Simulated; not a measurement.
**BeF+ (triplet): one geometry, many settings at distance F1–Be2 = 1.683 Å**

Aim: run BeF+ (triplet) at one geometry under a spread of methods and options, and see what each costs and gives.

Method: the settings change from run to run; program: unnamed code, Gaussian basis.

21 further runs of the same task are left out: 12 for a known fault of the program, 8 that didn't finish, 1 set aside as unsound or not needed.

## Step 1: The system

The geometry derives from a PBE0/def2-TZVP stationary point (not a proven minimum). One bond is set to the value named and the two fragments are kept rigid.

2 atoms, charge 1, spin multiplicity 3.

Atoms are counted from 1 here; the program's logs count them from 0.

Bond lengths: F1–Be2 1.683 Å.

## Step 2: CISD/def2-SVPD

Contents of in.yaml:

```yaml
crystal:
  periodic: [false, false, false]
  atoms:
    - {symbol: F, position_ang: [0.000000, 0.000000, 0.000000]}
    - {symbol: Be, position_ang: [0.000000, 0.000000, 1.683000]}
basis:
  gaussian: {orbitals: def2-SVPD}
total_charge: 1
magnetization: {spin_polarized: false, initial_magnetization: 2}
correlation: {active_space: {ras: {orbitals: [5, 2, 28], electrons: 12, max_holes: 2, max_particles: 2}, fixed_orbitals: true}}
accuracy: high
output: {forces: true}
```

On the command line:

```bash
dft run in.yaml --threads 1 --pin off --events-out ev --progress --plain --max-ram 2393MiB
```

What it wrote:

```text
Functional definition: HF
  name "HF"
  cite "Fock, Z. Phys. 61, 126 (1930) doi:10.1007/BF01340294"
  parent pbe
  exchange = exact_x
  correlation = 0
659 factors; integrals over basis functions are off by at most 2.8e-9 eV
mean field evaluation 1: about -3087.6708 eV, gradient 3.0e1 eV
mean field evaluation 2: about -3087.6698 eV, gradient 3.0e1 eV
mean field evaluation 4: about -3089.7890 eV, gradient 1.5e0 eV
mean field evaluation 8: about -3089.8219 eV, gradient 9.5e-2 eV
mean field evaluation 16: about -3089.8220 eV, gradient 8.8e-2 eV
mean field evaluation 32: about -3089.8220 eV, gradient 2.8e-8 eV
mean field -3089.82196943 eV, -113.5488630201 hartree, gradient 2.8e-8 eV, S^2 2.000000; 4 other end points of the search recorded, 0 dependent functions left out
reference -3089.82196943 eV, -113.5488630201 hartree; 7, 5 occupied and 28, 30 virtual orbitals, 659 factors
state -3094.29798082 eV, -113.7133534046 hartree
the calculation of the forces begins
Total energy: -3094.29798082 eV, -113.7133534046 hartree
Atom 0 at     0.000000     0.000000     0.000000 Å, force    -0.000000     0.000000    -1.307993 eV/Å
Atom 1 at     0.000000     0.000000     1.683000 Å, force     0.000000    -0.000000     1.307993 eV/Å
Dipole moment:    -0.000000    -0.000000     0.509462 e Å
```

It took 7.5 s on 1 thread of Intel Xeon at 2.50GHz, shared host.

From the report: 46,000 determinants.

## Step 3: HF/6-31G

Contents of in.yaml:

```yaml
crystal:
  periodic: [false, false, false]
  atoms:
    - {symbol: F, position_ang: [0.000000, 0.000000, 0.000000]}
    - {symbol: Be, position_ang: [0.000000, 0.000000, 1.683000]}
basis:
  gaussian: {orbitals: 6-31G}
total_charge: 1
magnetization: {spin_polarized: true, initial_magnetization: 2}
hamiltonian: {xc: hf}
output: {forces: true, orbitals: {seedname: orbitals}}
```

The command is unchanged.

What it wrote:

```text
Functional definition: HF
  name "HF"
  cite "Fock, Z. Phys. 61, 126 (1930) doi:10.1007/BF01340294"
  parent pbe
  exchange = exact_x
  correlation = 0
200 factors; integrals over basis functions are off by at most 2.6e-4 eV
mean field evaluation 1: about -3090.1975 eV, gradient 2.2e1 eV
mean field evaluation 2: about -3090.2159 eV, gradient 2.1e1 eV
mean field evaluation 4: about -3092.1204 eV, gradient 1.6e0 eV
mean field evaluation 8: about -3092.1971 eV, gradient 1.9e-4 eV
mean field evaluation 16: about -3091.7182 eV, gradient 1.2e0 eV
mean field evaluation 32: about -3091.0113 eV, gradient 2.0e-1 eV
mean field -3092.19711619 eV, -113.6361480534 hartree, gradient 1.3e-5 eV, S^2 2.002082; 0 other end points of the search recorded, 0 dependent functions left out
the calculation of the forces begins
reference -3092.19711619 eV, -113.6361480534 hartree; 7, 5 occupied and 11, 13 virtual orbitals, 200 factors
Total energy: -3092.19711619 eV, -113.6361480534 hartree
Atom 0 at     0.000000     0.000000     0.000000 Å, force    -0.000000     0.000000    -1.580194 eV/Å
Atom 1 at     0.000000     0.000000     1.683000 Å, force     0.000000    -0.000000     1.580194 eV/Å
Dipole moment:     0.000000    -0.000000     0.601725 e Å
```

It took 0.28 s on 1 thread of Intel Xeon at 2.50GHz, shared host.

From the report: ⟨S²⟩ of the determinant 2.002 (pure triplet: 2.00).

## Step 4: HF/def2-TZVP

Contents of in.yaml:

```yaml
crystal:
  periodic: [false, false, false]
  atoms:
    - {symbol: F, position_ang: [0.000000, 0.000000, 0.000000]}
    - {symbol: Be, position_ang: [0.000000, 0.000000, 1.683000]}
basis:
  gaussian: {orbitals: def2-TZVP}
total_charge: 1
magnetization: {spin_polarized: false, initial_magnetization: 2}
hamiltonian: {xc: hf}
scf: {lower_state_search: off}
output: {orbitals: {seedname: orbitals}}
```

Same command.

What it wrote:

```text
Functional definition: HF
  name "HF"
  cite "Fock, Z. Phys. 61, 126 (1930) doi:10.1007/BF01340294"
  parent pbe
  exchange = exact_x
  correlation = 0
these checks for a lower state are left out or cut short: stability, starts, cluster_reference, orbital_swaps, neighbouring_geometries, increment
357 factors; their error is unknown
mean field evaluation 1: about -3091.3405 eV, gradient 3.4e1 eV
mean field evaluation 2: about -3093.0024 eV, gradient 1.7e1 eV
mean field evaluation 4: about -3093.5325 eV, gradient 5.2e-1 eV
mean field evaluation 8: about -3093.5978 eV, gradient 2.2e-1 eV
mean field -3093.59789586 eV, -113.6876257569 hartree, gradient 2.9e-6 eV, S^2 2.000000; 0 other end points of the search recorded, 0 dependent functions left out
reference -3093.59789586 eV, -113.6876257569 hartree; 7, 5 occupied and 43, 45 virtual orbitals, 357 factors
Total energy: -3093.59789586 eV, -113.6876257569 hartree
Checks for a lower state left out: stability, starts, cluster_reference, orbital_swaps, neighbouring_geometries, increment
```

Wall time 0.28 s (1 thread of Intel Xeon at 2.50GHz, shared host).

## Step 5: CCSD on UHF/cc-pVTZ

Contents of in.yaml:

```yaml
crystal:
  periodic: [false, false, false]
  atoms:
    - {symbol: F, position_ang: [0.000000, 0.000000, 0.000000]}
    - {symbol: Be, position_ang: [0.000000, 0.000000, 1.683000]}
basis:
  gaussian: {orbitals: cc-pVTZ}
total_charge: 1
magnetization: {spin_polarized: true, initial_magnetization: 2}
correlation: {method: ccsd, electrons: outside_noble_gas}
scf: {omitted_lower_state_checks: [cluster_reference]}
output: {forces: true}
```

Launched as before.

What it wrote:

```text
Functional definition: HF
  name "HF"
  cite "Fock, Z. Phys. 61, 126 (1930) doi:10.1007/BF01340294"
  parent pbe
  exchange = exact_x
  correlation = 0
these checks for a lower state are left out or cut short: cluster_reference
366 factors; integrals over basis functions are off by at most 1.1e-3 eV
mean field evaluation 1: about -3091.3197 eV, gradient 2.7e1 eV
mean field evaluation 2: about -3091.3228 eV, gradient 2.7e1 eV
mean field evaluation 4: about -3093.5844 eV, gradient 1.9e0 eV
mean field evaluation 8: about -3093.6732 eV, gradient 5.9e-4 eV
mean field evaluation 16: about -3093.6732 eV, gradient 5.7e-6 eV
mean field evaluation 32: about -3093.4595 eV, gradient 2.2e0 eV
mean field -3093.67320960 eV, -113.6903934857 hartree, gradient 1.5e-6 eV, S^2 2.004357; 7 other end points of the search recorded, 0 dependent functions left out
2 core orbitals not correlated: weight in the atoms' cores, before any rotation towards them, 1.000 or more for the frozen orbitals, at most 0.000 for the correlated occupied ones
reference -3093.67320960 eV, -113.6903934857 hartree; 5, 3 occupied and 53, 55 virtual orbitals, 366 factors
second order -5.58333347 eV of doubles, -0.00000000 eV of singles
cycle   1  -5.80615394 eV  change   -2.2e-1 eV  update   3.3e-2
cycle   2  -5.89604793 eV  change   -9.0e-2 eV  update   1.1e-2
cycle   3  -5.91750810 eV  change   -2.1e-2 eV  update   5.8e-3
cycle   4  -5.91424336 eV  change    3.3e-3 eV  update   2.3e-3
cycle   5  -5.91451249 eV  change   -2.7e-4 eV  update   1.0e-3
cycle   6  -5.91518937 eV  change   -6.8e-4 eV  update   5.4e-4
cycle   7  -5.91514559 eV  change    4.4e-5 eV  update   2.9e-4
cycle   8  -5.91511555 eV  change    3.0e-5 eV  update   1.2e-4
cycle   9  -5.91512504 eV  change   -9.5e-6 eV  update   3.8e-5
cycle  10  -5.91511872 eV  change    6.3e-6 eV  update   1.2e-5
cycle  11  -5.91512293 eV  change   -4.2e-6 eV  update   4.4e-6
cycle  12  -5.91512104 eV  change    1.9e-6 eV  update   1.7e-6
cycle  13  -5.91512068 eV  change    3.6e-7 eV  update   5.8e-7
the calculation of the forces begins
Total energy: -3099.58833028 eV, -113.9077701614 hartree
Atom 0 at     0.000000     0.000000     0.000000 Å, force     0.000000     0.000000    -0.633557 eV/Å
Atom 1 at     0.000000     0.000000     1.683000 Å, force    -0.000000     0.000000     0.633557 eV/Å
Dipole moment:    -0.000000    -0.000000     0.529329 e Å
Checks for a lower state left out: cluster_reference
```

Run time: 9 s. Hardware: 1 thread of Intel Xeon at 2.50GHz, shared host.

From the report: ⟨S²⟩ of the determinant 2.004 (pure triplet: 2.00); correlation -5.9151 eV; T1 0.009; largest double amplitude 0.02.

## Step 6: CCSDT on UHF/6-31G

Contents of in.yaml:

```yaml
crystal:
  periodic: [false, false, false]
  atoms:
    - {symbol: F, position_ang: [0.000000, 0.000000, 0.000000]}
    - {symbol: Be, position_ang: [0.000000, 0.000000, 1.683000]}
basis:
  gaussian: {orbitals: 6-31G}
total_charge: 1
magnetization: {spin_polarized: true, initial_magnetization: 2}
correlation: {method: ccsdt, electrons: valence}
```

Same command.

What it wrote:

```text
Functional definition: HF
  name "HF"
  cite "Fock, Z. Phys. 61, 126 (1930) doi:10.1007/BF01340294"
  parent pbe
  exchange = exact_x
  correlation = 0
338 factors; integrals over basis functions are off by at most 8.2e-8 eV
mean field evaluation 1: about -3090.1975 eV, gradient 2.2e1 eV
mean field evaluation 2: about -3090.2159 eV, gradient 2.1e1 eV
mean field evaluation 4: about -3092.1204 eV, gradient 1.6e0 eV
mean field evaluation 8: about -3092.1972 eV, gradient 1.9e-4 eV
mean field evaluation 16: about -3092.1162 eV, gradient 1.6e0 eV
mean field evaluation 32: about -3091.0116 eV, gradient 1.9e-4 eV
mean field evaluation 64: about -3092.1972 eV, gradient 2.9e-4 eV
mean field evaluation 96: about -3088.7439 eV, gradient 5.5e-4 eV
mean field evaluation 128: about -3091.0109 eV, gradient 9.4e-2 eV
mean field evaluation 160: about -3088.7439 eV, gradient 3.7e-2 eV
mean field evaluation 192: about -3088.8968 eV, gradient 6.8e-2 eV
mean field -3092.19716352 eV, -113.6361497930 hartree, gradient 2.8e-6 eV, S^2 2.002082; 9 other end points of the search recorded, 0 dependent functions left out
determinant -3092.19716352 eV, -113.6361497930 hartree, with singles and doubles -3094.69380364 eV, -113.7278996250 hartree
determinant -3091.01161668 eV, -113.5925817501 hartree, with singles and doubles -3093.46945610 eV, -113.6829056829 hartree
determinant -3088.88871094 eV, -113.5145664030 hartree, with singles and doubles -3091.44232934 eV, -113.6084101484 hartree
determinant -3088.74394239 eV, -113.5092462570 hartree, with singles and doubles -3091.26595946 eV, -113.6019286749 hartree
1 core orbitals not correlated: weight in the atoms' cores, before any rotation towards them, 1.000 or more for the frozen orbitals, at most 0.000 for the correlated occupied ones
reference -3092.19716352 eV, -113.6361497930 hartree; 6, 4 occupied and 11, 13 virtual orbitals, 338 factors
second order -2.32950494 eV of doubles, -0.00000000 eV of singles
cycle   1  -2.43308445 eV  change   -1.0e-1 eV  update   3.6e-2
cycle   2  -2.50712767 eV  change   -7.4e-2 eV  update   1.4e-2
cycle   3  -2.54220731 eV  change   -3.5e-2 eV  update   7.8e-3
cycle   4  -2.54533313 eV  change   -3.1e-3 eV  update   3.3e-3
cycle   5  -2.54407858 eV  change    1.3e-3 eV  update   2.1e-3
cycle   6  -2.54477163 eV  change   -6.9e-4 eV  update   1.2e-3
cycle   7  -2.54583100 eV  change   -1.1e-3 eV  update   8.6e-4
cycle   8  -2.54575713 eV  change    7.4e-5 eV  update   4.9e-4
cycle   9  -2.54566198 eV  change    9.5e-5 eV  update   2.6e-4
cycle  10  -2.54564584 eV  change    1.6e-5 eV  update   1.2e-4
cycle  11  -2.54568220 eV  change   -3.6e-5 eV  update   5.8e-5
cycle  12  -2.54567832 eV  change    3.9e-6 eV  update   2.7e-5
cycle  13  -2.54568427 eV  change   -5.9e-6 eV  update   1.3e-5
cycle  14  -2.54568307 eV  change    1.2e-6 eV  update   4.6e-6
cycle  15  -2.54568189 eV  change    1.2e-6 eV  update   2.0e-6
cycle  16  -2.54568144 eV  change    4.5e-7 eV  update   1.0e-6
Total energy: -3094.74284496 eV, -113.7297018603 hartree
```

Wall time 2.2 s (1 thread of Intel Xeon at 2.50GHz, shared host).

From the report: ⟨S²⟩ of the determinant 2.002 (pure triplet: 2.00); correlation -2.5457 eV; T1 0.008; largest double amplitude 0.04.

(Continued in part 2 of 2.)
